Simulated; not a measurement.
# LiBH4: gradients and densities at the nuclei, part 2 of 3

Wanted: quadrupolar parameters for every site of LiBH4, with a sense of how robust they are. The cell is a COD entry (listed for 535 K). Planned: a single point, then a relaxation, then r2SCAN, then a check of shift.

DFT, PBE, plane-wave PAW, default files, scalar-relativistic, as far as a step names no other. The steps go on from the part before.

## (3) Ions relaxed at fixed cell

The COD cell was measured well above room temperature, so it is larger than a cold one.

input.yaml

```yaml
crystal:
  lattice:
    - [4.3227980014, 0.0, 0.0]
    - [-2.1613990007, 3.7436528847, 0.0]
    - [0.0, 0.0, 7.0368]
  atoms:
    - { symbol: Li, position: [0.3333333333, 0.6666666667, 0.0] }
    - { symbol: Li, position: [0.6666666667, 0.3333333333, 0.5] }
    - { symbol: B, position: [0.3333333333, 0.6666666667, 0.573] }
    - { symbol: B, position: [0.6666666667, 0.3333333333, 0.073] }
    - { symbol: H, position: [0.3333333333, 0.6666666667, 0.415] }
    - { symbol: H, position: [0.6666666667, 0.3333333333, 0.915] }
    - { symbol: H, position: [0.2025, 0.405, 0.626] }
    - { symbol: H, position: [0.7975, 0.2025, 0.126] }
    - { symbol: H, position: [0.595, 0.7975, 0.626] }
    - { symbol: H, position: [0.7975, 0.595, 0.126] }
    - { symbol: H, position: [0.2025, 0.7975, 0.626] }
    - { symbol: H, position: [0.405, 0.2025, 0.126] }
kpoints:
  mp_grid: { grid: [7, 7, 4] }
scf:
  occupations: { method: fermi_dirac, width: 0.02 }
hamiltonian:
  xc: pbe
  pseudopotentials: { kind: paw }
output:
  forces: true
  stress: true
  populations: true
  efg:
    quadrupole_moments_barn: { Li: -0.0401, B: 0.04059, H: 0.00285783 }
    contact_densities: true
relax:
  f_tol: 0.02
  max_steps: 60
```

Run with:

```
dft run input.yaml --threads 1 --pin off --max-ram 2560MiB --backend cpu --events-out ev --progress --plain --runs-dir out
```

Standard output:

```text
Warning: output.stress: scf.convergence.dr2_threshold = 1e-7 eV (the SCF's general default) is looser than the 1.2e-9 eV advised for a printed stress (1e-10 eV for each atom of the cell: 12). What an SCF threshold leaves in a stress goes as its square root, and in the free energy as the threshold itself, and one threshold admits the most on a small cell: of the crystals measured, under no hybrid functional and no lock of the moments, on runs that ended without the residual-converged pass, on stresses that held no estimate of that error, the worst erred by over 100 MPa in a component at 1e-7 eV an atom and by under 5 at 1e-10. Every solve of this run answers to scf.convergence.dr2_threshold, and the tensor of one is reported: a single SCF on the reported geometry and on this run's grids (its basis.xc_grid and basis.ecutrho_ratio typed), with scf.convergence.dr2_threshold at 1.2e-9 eV or tighter, prints it and tightens no other solve. Else set scf.convergence.dr2_threshold to 1.2e-9 eV or tighter. The threshold is an SCF's pass mark: one that does not reach it within its budget of iterations ends unconverged, or closes short of it on a stop that the run arms, and scf.convergence.dr2_threshold's page says what that costs each kind of run
Warning: RAYON_NUM_THREADS=1 ignored (pool sized by the plan → 1); use --threads N
Engine: dft, x86_64-unknown-linux-gnu
Pseudopotentials: kind: paw
Pseudopotential: Li, paw, valence charge 3, recommended cutoff 420 eV (normal), Li.paw
Pseudopotential: B, paw, valence charge 3, recommended cutoff 420 eV (normal), B.paw
Pseudopotential: H, paw, valence charge 1, recommended cutoff 420 eV (normal), H.paw
Functional definition: PBE
  parameter kappa = 0.804
  parameter beta = 0.06672455060314922
  exchange = pbe_x(kappa = kappa, mu = beta*pi^2/3)
  correlation = pbe_c(beta = beta)
Crystal: 12 atoms, lattice volume = 113.877 Å³
Basis set: ecut = 420 eV, 2249 PW (Γ), exchange–correlation on 60×60×96 points (8 copies of the dense FFT grid, shifted against one another)
Bands: 22, of which v1, the nominal top of the filled ones, is band 10 counted from 1 (9 counted from 0)
Symmetry: 12 space group operations
Space group: P63mc (ITA 186), of the structure as read, at distance tolerance 4.8e-5 Å
k-points: 24 of 196 (time reversal used)
Non-local potential: Li, projectors of the file, l = 0: 3, l = 1: 2, l = 2: 1
Non-local potential: B, projectors of the file, l = 0: 2, l = 1: 2, l = 2: 1
Non-local potential: H, projectors of the file, l = 0: 2, l = 1: 1
PAW form: soft (Blöchl's): semilocal exchange-correlation on the pseudo side does not see the compensation charge
PAW one-centre angular grid: Li, 110 points (default); XC on 64 Gauss nodes
PAW one-centre angular grid: B, 110 points (default); XC on 64 Gauss nodes
PAW one-centre angular grid: H, 110 points (default); XC on 64 Gauss nodes
Initial density: superposition of atomic densities (neutral atoms: chi_scale 0, normalization atom), corrected by the library's trained network
Initial wavefunctions: pseudopotential atomic-orbital guess
Functional: x = pbe(κ = 0.804, μ = 0.2195149727645171), c = pbe(β = 0.06672455060314922)
SCF iter   1: F=—  HF=-848.657629 eV  |F-HF|=—  |Δ(HF+E_count)|=         —  Δρ=8.42e-4  dr2=3.46e-4  ethr=1.77e-3  ⟨swp⟩=6.2  Hψ=2999  notcnv=0  defer=11
preconditioner: auto → Resta (q_TF=auto, 2.042 Å⁻¹)  ε∞=2.2  [insulator: Δε(μ)=7.087 eV  Ē_g=12.633 eV  σ=0.020 eV  W_gap=1.00  n_scr=22 (ndim 8)  ℏωp=13.9 eV  f_vac=0.050  D(μ)=0.00/eV (n_scr^D=0)  ε∞_Penn≈2.2]
SCF iter   2: F=—  HF=-848.659948 eV  |F-HF|=—  |Δ(HF+E_count)|=   2.32e-3  Δρ=4.87e-4  dr2=1.36e-4  ethr=1.73e-6  ⟨swp⟩=2.2  Hψ=1107  notcnv=0  defer=105
SCF iter   3: F=—  HF=-848.661051 eV  |F-HF|=—  |Δ(HF+E_count)|=   1.10e-3  Δρ=8.73e-5  dr2=6.04e-6  ethr=6.81e-7  ⟨swp⟩=2.0  Hψ=798  notcnv=0  defer=105
iter 4 did not close the SCF: its close was put off for the readings that it lacked (scf_convergence_deferred on its scf_iter line)
SCF iter   4: F=-848.661062 eV  HF=-848.661060 eV  |F-HF|=2.10e-6  |Δ(HF+E_count)|=   9.40e-6  Δρ=3.20e-5  dr2=8.20e-7  ethr=3.02e-8  ⟨swp⟩=2.6  Hψ=624  notcnv=0  defer=105
iter 5 did not close the SCF: its close was put off for the readings that it lacked (scf_convergence_deferred on its scf_iter line)
SCF iter   5: F=-848.661062 eV  HF=-848.661062 eV  |F-HF|=4.40e-9  |Δ(HF+E_count)|=   2.42e-6  Δρ=6.47e-6  dr2=4.95e-8  ethr=4.10e-9  ⟨swp⟩=2.0  Hψ=615  notcnv=0  defer=105
SCF iter   6: F=-848.661062 eV  HF=-848.661062 eV  |F-HF|=3.99e-9  |Δ(HF+E_count)|=   1.67e-8  Δρ=1.83e-6  dr2=2.85e-9  ethr=2.48e-10  ⟨swp⟩=1.5  Hψ=1241  notcnv=0
SCF 1 converged in 6 iterations: F = -848.661062 eV  dr2 = 2.85e-9
relax step   1: F+E_penalty+E_count = -848.66106234 eV  Δ(F+E_penalty+E_count) = +0.000e0 eV  max|allowed force component| = 5.245e0 eV/Å  Δτ_max = 0.0000 Å  (6 SCF iters, dr2 threshold 1.00e-5 eV, accepted)
Initial density: handed on by an earlier stage of this run
Initial wavefunctions: those handed on with the density
SCF iter   1: F=—  HF=-851.643827 eV  |F-HF|=—  |Δ(HF+E_count)|=         —  Δρ=3.16e-2  dr2=1.33e0  ethr=3.10e-3  ⟨swp⟩=3.2  Hψ=1884  notcnv=0  defer=58
preconditioner: auto → Resta (q_TF=auto, 2.042 Å⁻¹)  ε∞=2.4  [insulator: Δε(μ)=6.653 eV  Ē_g=11.943 eV  σ=0.020 eV  W_gap=1.00  n_scr=22 (ndim 8)  ℏωp=13.9 eV  f_vac=0.045  D(μ)=0.00/eV (n_scr^D=0)  ε∞_Penn≈2.4]
SCF iter   2: F=—  HF=-851.225492 eV  |F-HF|=—  |Δ(HF+E_count)|=   4.18e-1  Δρ=9.81e-3  dr2=8.37e-2  ethr=3.10e-3  ⟨swp⟩=2.6  Hψ=1069  notcnv=0  defer=101
SCF iter   3: F=—  HF=-851.209948 eV  |F-HF|=—  |Δ(HF+E_count)|=   1.55e-2  Δρ=2.18e-3  dr2=2.18e-3  ethr=4.18e-4  ⟨swp⟩=2.0  Hψ=759  notcnv=0  defer=101
SCF iter   4: F=—  HF=-851.211042 eV  |F-HF|=—  |Δ(HF+E_count)|=   1.09e-3  Δρ=2.18e-4  dr2=4.13e-5  ethr=1.09e-5  ⟨swp⟩=2.5  Hψ=888  notcnv=0  defer=101
SCF iter   5: F=-851.211064 eV  HF=-851.211066 eV  |F-HF|=1.28e-6  |Δ(HF+E_count)|=   2.34e-5  Δρ=4.97e-5  dr2=3.90e-6  ethr=2.06e-7  ⟨swp⟩=4.0  Hψ=1241  notcnv=0
SCF 2 converged in 5 iterations: F = -851.211064 eV  dr2 = 3.90e-6
relax step   2: F+E_penalty+E_count = -851.21106443 eV  Δ(F+E_penalty+E_count) = -2.550e0 eV  max|allowed force component| = 1.656e0 eV/Å  Δτ_max = 0.1898 Å  (5 SCF iters, dr2 threshold 1.00e-4 eV, accepted)
iter 1 solved again at ethr=2.15e-3 eV; its pass at ethr=3.10e-3 eV (dr2=4.30e-1 eV) is discarded
SCF iter   1: F=—  HF=-851.803505 eV  |F-HF|=—  |Δ(HF+E_count)|=         —  Δρ=1.77e-2  dr2=4.15e-1  ethr=2.15e-3  ⟨swp⟩=1.0  Hψ=2497  notcnv=0  defer=106
preconditioner: auto → Resta (q_TF=auto, 2.042 Å⁻¹)  ε∞=2.3  [insulator: Δε(μ)=6.645 eV  Ē_g=12.007 eV  σ=0.020 eV  W_gap=1.00  n_scr=22 (ndim 8)  ℏωp=13.9 eV  f_vac=0.052  D(μ)=0.00/eV (n_scr^D=0)  ε∞_Penn≈2.3]
SCF iter   2: F=—  HF=-851.685764 eV  |F-HF|=—  |Δ(HF+E_count)|=   1.18e-1  Δρ=5.88e-3  dr2=2.87e-2  ethr=2.08e-3  ⟨swp⟩=2.3  Hψ=741  notcnv=0  defer=106
SCF iter   3: F=—  HF=-851.682584 eV  |F-HF|=—  |Δ(HF+E_count)|=   3.18e-3  Δρ=1.53e-3  dr2=1.30e-3  ethr=1.43e-4  ⟨swp⟩=2.6  Hψ=803  notcnv=0  defer=106
SCF iter   4: F=—  HF=-851.683134 eV  |F-HF|=—  |Δ(HF+E_count)|=   5.50e-4  Δρ=1.52e-4  dr2=2.47e-5  ethr=6.49e-6  ⟨swp⟩=2.9  Hψ=831  notcnv=0  defer=106
SCF iter   5: F=-851.683156 eV  HF=-851.683155 eV  |F-HF|=9.11e-7  |Δ(HF+E_count)|=   2.09e-5  Δρ=2.57e-5  dr2=6.87e-7  ethr=1.23e-7  ⟨swp⟩=3.0  Hψ=1104  notcnv=0
SCF 3 converged in 5 iterations: F = -851.683156 eV  dr2 = 6.87e-7
relax step   3: F+E_penalty+E_count = -851.68315556 eV  Δ(F+E_penalty+E_count) = -4.721e-1 eV  max|allowed force component| = 3.538e-1 eV/Å  Δτ_max = 0.1951 Å  (5 SCF iters, dr2 threshold 1.00e-4 eV, accepted)
iter 1 solved again at ethr=5.35e-4 eV; its pass at ethr=3.10e-3 eV (dr2=1.07e-1 eV) is discarded
SCF iter   1: F=—  HF=-851.803460 eV  |F-HF|=—  |Δ(HF+E_count)|=         —  Δρ=1.03e-2  dr2=1.05e-1  ethr=5.35e-4  ⟨swp⟩=1.0  Hψ=2496  notcnv=0  defer=108
preconditioner: auto → Resta (q_TF=auto, 2.042 Å⁻¹)  ε∞=2.3  [insulator: Δε(μ)=6.810 eV  Ē_g=12.143 eV  σ=0.020 eV  W_gap=1.00  n_scr=22 (ndim 8)  ℏωp=13.9 eV  f_vac=0.062  D(μ)=0.00/eV (n_scr^D=0)  ε∞_Penn≈2.3]
SCF iter   2: F=—  HF=-851.783943 eV  |F-HF|=—  |Δ(HF+E_count)|=   1.95e-2  Δρ=4.35e-3  dr2=1.39e-2  ethr=5.27e-4  ⟨swp⟩=2.8  Hψ=767  notcnv=0  defer=108
SCF iter   3: F=—  HF=-851.784206 eV  |F-HF|=—  |Δ(HF+E_count)|=   2.63e-4  Δρ=9.33e-4  dr2=6.41e-4  ethr=6.97e-5  ⟨swp⟩=2.7  Hψ=744  notcnv=0  defer=108
SCF iter   4: F=—  HF=-851.784395 eV  |F-HF|=—  |Δ(HF+E_count)|=   1.89e-4  Δρ=1.07e-4  dr2=1.53e-5  ethr=3.20e-6  ⟨swp⟩=2.8  Hψ=792  notcnv=0  defer=108
SCF iter   5: F=-851.784407 eV  HF=-851.784406 eV  |F-HF|=6.03e-7  |Δ(HF+E_count)|=   1.11e-5  Δρ=1.82e-5  dr2=3.89e-7  ethr=3.91e-8  ⟨swp⟩=4.0  Hψ=1254  notcnv=0
SCF 4 converged in 5 iterations: F = -851.784407 eV  dr2 = 3.89e-7
relax step   4: F+E_penalty+E_count = -851.78440679 eV  Δ(F+E_penalty+E_count) = -1.013e-1 eV  max|allowed force component| = 1.703e-1 eV/Å  Δτ_max = 0.1951 Å  (5 SCF iters, dr2 threshold 7.83e-6 eV, accepted)
iter 1 solved again at ethr=3.21e-4 eV; its pass at ethr=3.10e-3 eV (dr2=6.41e-2 eV) is discarded
SCF iter   1: F=—  HF=-851.845663 eV  |F-HF|=—  |Δ(HF+E_count)|=         —  Δρ=9.16e-3  dr2=6.54e-2  ethr=3.21e-4  ⟨swp⟩=1.0  Hψ=2496  notcnv=0  defer=112
preconditioner: auto → Resta (q_TF=auto, 2.042 Å⁻¹)  ε∞=2.3  [insulator: Δε(μ)=6.876 eV  Ē_g=12.256 eV  σ=0.020 eV  W_gap=1.00  n_scr=22 (ndim 8)  ℏωp=13.9 eV  f_vac=0.072  D(μ)=0.00/eV (n_scr^D=0)  ε∞_Penn≈2.3]
SCF iter   2: F=—  HF=-851.838555 eV  |F-HF|=—  |Δ(HF+E_count)|=   7.11e-3  Δρ=4.25e-3  dr2=1.29e-2  ethr=3.21e-4  ⟨swp⟩=2.3  Hψ=646  notcnv=0  defer=112
SCF iter   3: F=—  HF=-851.838711 eV  |F-HF|=—  |Δ(HF+E_count)|=   1.56e-4  Δρ=5.99e-4  dr2=3.82e-4  ethr=6.44e-5  ⟨swp⟩=2.6  Hψ=726  notcnv=0  defer=112
SCF iter   4: F=—  HF=-851.838794 eV  |F-HF|=—  |Δ(HF+E_count)|=   8.32e-5  Δρ=1.10e-4  dr2=1.61e-5  ethr=1.91e-6  ⟨swp⟩=2.4  Hψ=712  notcnv=0  defer=112
SCF iter   5: F=-851.838807 eV  HF=-851.838806 eV  |F-HF|=5.31e-7  |Δ(HF+E_count)|=   1.15e-5  Δρ=2.40e-5  dr2=4.61e-7  ethr=9.06e-9  ⟨swp⟩=4.0  Hψ=1324  notcnv=0
SCF 5 converged in 5 iterations: F = -851.838807 eV  dr2 = 4.61e-7
relax step   5: F+E_penalty+E_count = -851.83880652 eV  Δ(F+E_penalty+E_count) = -5.440e-2 eV  max|allowed force component| = 1.210e-1 eV/Å  Δτ_max = 0.1951 Å  (5 SCF iters, dr2 threshold 1.81e-6 eV, accepted)
SCF iter   1: F=—  HF=-851.842876 eV  |F-HF|=—  |Δ(HF+E_count)|=         —  Δρ=1.89e-3  dr2=2.65e-3  ethr=1.50e-4  ⟨swp⟩=3.3  Hψ=1471  notcnv=0  defer=112
preconditioner: auto → Resta (q_TF=auto, 2.042 Å⁻¹)  ε∞=2.3  [insulator: Δε(μ)=6.967 eV  Ē_g=12.312 eV  σ=0.020 eV  W_gap=1.00  n_scr=22 (ndim 8)  ℏωp=13.9 eV  f_vac=0.067  D(μ)=0.00/eV (n_scr^D=0)  ε∞_Penn≈2.3]
SCF iter   2: F=—  HF=-851.842566 eV  |F-HF|=—  |Δ(HF+E_count)|=   3.11e-4  Δρ=9.02e-4  dr2=5.29e-4  ethr=1.32e-5  ⟨swp⟩=2.0  Hψ=761  notcnv=0  defer=112
SCF iter   3: F=—  HF=-851.842624 eV  |F-HF|=—  |Δ(HF+E_count)|=   5.82e-5  Δρ=1.09e-4  dr2=1.12e-5  ethr=2.64e-6  ⟨swp⟩=2.5  Hψ=589  notcnv=0  defer=112
SCF iter   4: F=-851.842628 eV  HF=-851.842628 eV  |F-HF|=2.88e-7  |Δ(HF+E_count)|=   4.17e-6  Δρ=1.91e-5  dr2=6.37e-7  ethr=1.70e-8  ⟨swp⟩=4.0  Hψ=1292  notcnv=0
SCF 6 converged in 4 iterations: F = -851.842628 eV  dr2 = 6.37e-7
relax step   6: F+E_penalty+E_count = -851.84262838 eV  Δ(F+E_penalty+E_count) = -3.822e-3 eV  max|allowed force component| = 3.632e-2 eV/Å  Δτ_max = 0.0381 Å  (4 SCF iters, dr2 threshold 3.39e-6 eV, accepted)
SCF iter   1: F=—  HF=-851.843066 eV  |F-HF|=—  |Δ(HF+E_count)|=         —  Δρ=6.10e-4  dr2=3.87e-4  ethr=7.98e-6  ⟨swp⟩=3.1  Hψ=1392  notcnv=0  defer=112
preconditioner: auto → Resta (q_TF=auto, 2.042 Å⁻¹)  ε∞=2.3  [insulator: Δε(μ)=6.960 eV  Ē_g=12.306 eV  σ=0.020 eV  W_gap=1.00  n_scr=22 (ndim 8)  ℏωp=13.9 eV  f_vac=0.065  D(μ)=0.00/eV (n_scr^D=0)  ε∞_Penn≈2.3]
SCF iter   2: F=—  HF=-851.842976 eV  |F-HF|=—  |Δ(HF+E_count)|=   8.98e-5  Δρ=2.46e-4  dr2=4.59e-5  ethr=1.93e-6  ⟨swp⟩=1.2  Hψ=743  notcnv=0  defer=112
SCF iter   3: F=—  HF=-851.842889 eV  |F-HF|=—  |Δ(HF+E_count)|=   8.78e-5  Δρ=5.41e-5  dr2=2.00e-6  ethr=2.30e-7  ⟨swp⟩=2.5  Hψ=577  notcnv=0  defer=112
SCF iter   4: F=-851.842889 eV  HF=-851.842889 eV  |F-HF|=4.08e-8  |Δ(HF+E_count)|=   6.29e-7  Δρ=8.12e-6  dr2=5.59e-8  ethr=5.00e-10  ⟨swp⟩=3.1  Hψ=1602  notcnv=0
SCF 7 converged in 4 iterations: F = -851.842889 eV  dr2 = 5.59e-8
relax step   7: F+E_penalty+E_count = -851.84288922 eV  Δ(F+E_penalty+E_count) = -2.608e-4 eV  max|allowed force component| = 9.027e-3 eV/Å  Δτ_max = 0.0101 Å  (4 SCF iters, accepted)
NSCF: frozen V_eff on 24 k-points
the band table was solved once a step of the walk had ended and its energy, with any forces and stress, was formed, with the checks that follow a solve (3616 applications of the Hamiltonian). They found nothing against the state; the energy, forces and stress were not computed again (output.eigenvalues in the input reference)
SCF converged after 4 iterations
Free energy (F): -851.842889 eV
Harris-Foulkes:  -851.842889 eV  (|F-HF|=4.08e-8)
Internal energy: -851.842889 eV  (E = F + TS)
E sigma→0 (E₀):  -851.842889 eV
Fermi energy:    0.489315 eV
--- Per-component energies (eV) ---
  E_band       = -265.912696
  E_kinetic    = 253.562813
  E_local      = -613.188702  (includes V_loc(G=0)·N_el)
  E_nonlocal   = -30.800541
  E_hartree    = 179.495187
  E_xc         = -158.777216
  E_vxc        = -197.831047  (∫ρ·V_xc dr)
  E_paw        = -203.919979  (= ΣΔE_a)
  E_vpaw       = -36.636515  (= ΣTr[D̂ρ^β])
  E_aug_tail   = -0.010401  (compensation charges beyond the density's cutoff)
  E_ewald      = -278.204051
  E_smearing   = -0.000000  (= −TS)
  E_closure    = -0.000000  (closes the sum)
  Σ components = -851.842889   (vs F -851.842889, Δ=0.00e0)
--- Forces (eV/Å), atoms counted from 1 ---
  atom   1  Li    -0.00000000    -0.00000000     0.00299393
  atom   2  Li     0.00000000     0.00000000     0.00299393
  atom   3  B      0.00000000     0.00000000     0.00375420
  atom   4  B      0.00000000    -0.00000000     0.00375420
  atom   5  H      0.00000000     0.00000000    -0.00902289
  atom   6  H     -0.00000000    -0.00000000    -0.00902289
  atom   7  H     -0.00000000     0.00293776     0.00076565
  atom   8  H     -0.00254417     0.00146888     0.00076565
  atom   9  H     -0.00254417    -0.00146888     0.00076565
  atom  10  H     -0.00000000    -0.00293776     0.00076565
  atom  11  H      0.00254417    -0.00146888     0.00076565
  atom  12  H      0.00254417     0.00146888     0.00076565
  max |Σ_I F_I| component: 4.44e-5 eV/Å
--- Stress (GPa, compression-positive) ---
       -1.310021       0.000000       0.000000
       -0.000000      -1.310021       0.000000
        0.000000       0.000000       0.844171
  P = ⅓ Tr σ = -0.5920 GPa (-5.920 kbar)
--- PAW observables at the nuclei: V_zz in 10²¹ V/m², potentials from the cell's mean, atoms counted from 1 ---
  atom   1  Li V_zz =    +0.114016   η = 0.0000   by run symmetry: allowed   C_q = -0.1106 MHz
            electrostatic potential = -160.327858 V   contact ρ = 94.280560 e/Å³
  atom   2  Li V_zz =    +0.114016   η = 0.0000   by run symmetry: allowed   C_q = -0.1106 MHz
            electrostatic potential = -160.327858 V   contact ρ = 94.280560 e/Å³
  atom   3  B  V_zz =    +0.118764   η = 0.0000   by run symmetry: allowed   C_q = +0.1166 MHz
            electrostatic potential = -317.624075 V   contact ρ = 485.980096 e/Å³
  atom   4  B  V_zz =    +0.118764   η = 0.0000   by run symmetry: allowed   C_q = +0.1166 MHz
            electrostatic potential = -317.624075 V   contact ρ = 485.980096 e/Å³
  atom   5  H  V_zz =    +2.231896   η = 0.0000   by run symmetry: allowed   C_q = +0.1542 MHz
            electrostatic potential = -35.827914 V   contact ρ = 3.243009 e/Å³
  atom   6  H  V_zz =    +2.231896   η = 0.0000   by run symmetry: allowed   C_q = +0.1542 MHz
            electrostatic potential = -35.827914 V   contact ρ = 3.243009 e/Å³
  atom   7  H  V_zz =    +1.708952   η = 0.1526   by run symmetry: allowed   C_q = +0.1181 MHz
            electrostatic potential = -35.427254 V   contact ρ = 3.130074 e/Å³
  atom   8  H  V_zz =    +1.708952   η = 0.1526   by run symmetry: allowed   C_q = +0.1181 MHz
            electrostatic potential = -35.427254 V   contact ρ = 3.130074 e/Å³
  atom   9  H  V_zz =    +1.708952   η = 0.1526   by run symmetry: allowed   C_q = +0.1181 MHz
            electrostatic potential = -35.427254 V   contact ρ = 3.130074 e/Å³
  atom  10  H  V_zz =    +1.708952   η = 0.1526   by run symmetry: allowed   C_q = +0.1181 MHz
            electrostatic potential = -35.427254 V   contact ρ = 3.130074 e/Å³
  atom  11  H  V_zz =    +1.708952   η = 0.1526   by run symmetry: allowed   C_q = +0.1181 MHz
            electrostatic potential = -35.427254 V   contact ρ = 3.130074 e/Å³
  atom  12  H  V_zz =    +1.708952   η = 0.1526   by run symmetry: allowed   C_q = +0.1181 MHz
            electrostatic potential = -35.427254 V   contact ρ = 3.130074 e/Å³
--- Band table (eV; the first three rows and the last of 24) ---
  k-point 0: bands = ["-46.3443", "-46.3441", "-9.4872", "-8.8003", "-4.7947", "-3.0356", "-3.0356", "-3.0018", "-3.0018", "-2.9921", "4.1472", "4.5013", "5.2754", "5.2754", "5.5431", "5.5431", "5.7045", "6.8374", "8.5027", "9.5440", "9.5440", "9.7473"]
  k-point 1: bands = ["-46.3443", "-46.3442", "-9.4055", "-8.9262", "-4.5267", "-3.2633", "-3.0299", "-3.0299", "-3.0060", "-3.0060", "4.3138", "4.5206", "5.2708", "5.2708", "5.4500", "5.4500", "5.6051", "6.4209", "8.9590", "9.9697", "10.0202", "10.0202"]
  k-point 2: bands = ["-46.3442", "-46.3442", "-9.1869", "-9.1869", "-3.8973", "-3.8973", "-3.0174", "-3.0174", "-3.0174", "-3.0174", "4.5214", "4.5214", "5.3146", "5.3146", "5.3146", "5.3146", "5.7750", "5.7750", "9.7437", "9.7437", "11.1519", "11.1519"]
  k-point 23: bands = ["-46.3440", "-46.3440", "-8.5896", "-8.5896", "-4.8010", "-4.8010", "-4.0219", "-4.0219", "-3.1364", "-3.1364", "4.7183", "4.7183", "5.8538", "5.8538", "6.6732", "6.6732", "7.5553", "7.5553", "9.1421", "9.1421", "10.8803", "10.8803"]
--- Relaxed structure (7 steps of the walk, 7 accepted, 0 SCFs on fresh bases) ---
  F+E_penalty+E_count = -851.84288922 eV   max|allowed force component| = 9.027e-3 eV/Å
  atoms:
    - { symbol: Li, position: [0.33333333333333337, 0.6666666666666667, 0.11412752370758385] }
    - { symbol: Li, position: [0.6666666666666667, 0.33333333333333337, 0.6141275237075837] }
    - { symbol: B, position: [0.33333333333333337, 0.6666666666666667, 0.5499838455774609] }
    - { symbol: B, position: [0.6666666666666667, 0.33333333333333337, 0.049983845577460904] }
    - { symbol: H, position: [0.33333333333333337, 0.6666666666666667, 0.37726611864526965] }
    - { symbol: H, position: [0.6666666666666667, 0.33333333333333337, 0.8772661186452698] }
    - { symbol: H, position: [0.1790483002342009, 0.3580966004684018, 0.6082075040232285] }
    - { symbol: H, position: [0.8209516997657992, 0.17904830023420093, 0.10820750402322851] }
    - { symbol: H, position: [0.6419033995315983, 0.8209516997657991, 0.6082075040232285] }
    - { symbol: H, position: [0.8209516997657992, 0.6419033995315984, 0.10820750402322851] }
    - { symbol: H, position: [0.17904830023420085, 0.8209516997657991, 0.6082075040232285] }
    - { symbol: H, position: [0.3580966004684018, 0.17904830023420093, 0.10820750402322851] }
--- Löwdin populations: 12 sites ---
  site symbol       q [e]
     0     Li      2.1175
     1     Li      2.1175
     2      B      3.7667
     3      B      3.7667
     4      H      1.0574
     5      H      1.0574
     6      H      1.0000
     7      H      1.0000
     8      H      1.0000
     9      H      1.0000
    10      H      1.0000
    11      H      1.0000
  spilling = 0.005842 (of n_electrons = 20.000000)
```

Run time: 25 s. Hardware: 1 thread of Intel Xeon Platinum 8259CL at 2.50GHz (Skylake/Cascade Lake), shared host; peak memory 0.41 GiB.

Relaxation path:

```
step  energy change (eV)  largest force component (eV/Å)
   1              0.0000                           5.245
   2             -2.5500                           1.656
   3             -3.0221                           0.354
   4             -3.1233                           0.170
   5             -3.1777                           0.121
   6             -3.1816                           0.036
   7             -3.1818                           0.009
```

Largest displacement: 0.803 Å (atom 1 and its like, Li); mean 0.313 Å.

At the end: gap on the mesh 6.96 eV, largest force 0.009 eV/Å, pressure -0.6 GPa.

What changed since step 2 (V_zz in 10²¹ V/m²):

| site | atoms | V_zz, PBE | V_zz, PBE relaxed | η, PBE | η, PBE relaxed |
| --- | --- | --- | --- | --- | --- |
| Li | 1, 2 | 0.089 | 0.11 | 0.00 | 0.00 |
| B | 3, 4 | 0.24 | 0.12 | 0.00 | 0.00 |
| H5 | 5, 6 | 3.05 | 2.23 | 0.00 | 0.00 |
| H7 | 7, 8, 9, … | 4.05 | 1.71 | 0.01 | 0.15 |

Like atoms gathered into sites:

```tsv
site	atoms	first shell	V_zz (10²¹ V/m²)	η	C_Q (MHz)
Li	1, 2	7 H at 1.85–2.16 Å	0.11	0.00	-0.111 (⁷Li)
B	3, 4	4 H at 1.22–1.23 Å	0.12	0.00	0.117 (¹¹B)
H5	5, 6	1 B at 1.22 Å	2.23	0.00	0.154 (²H)
H7	7, 8, 9, 10, …	1 B at 1.23 Å	1.71	0.15	0.118 (²H)
```

Direction of the V_zz axis (Cartesian unit vector):

```
site  atom     x     y      z
  Li     1  0.00  0.00   1.00
   B     3  0.00  0.00   1.00
  H5     5  0.00  0.00   1.00
  H7     7  0.00  0.94  -0.33
```

The sizes of the gradients above 0.15 moved by 50 % in the median, 58 % at the site that moves most (small gradients counted from 0.15; H7, 4.05 to 1.71).

[end of part 2 of 3]
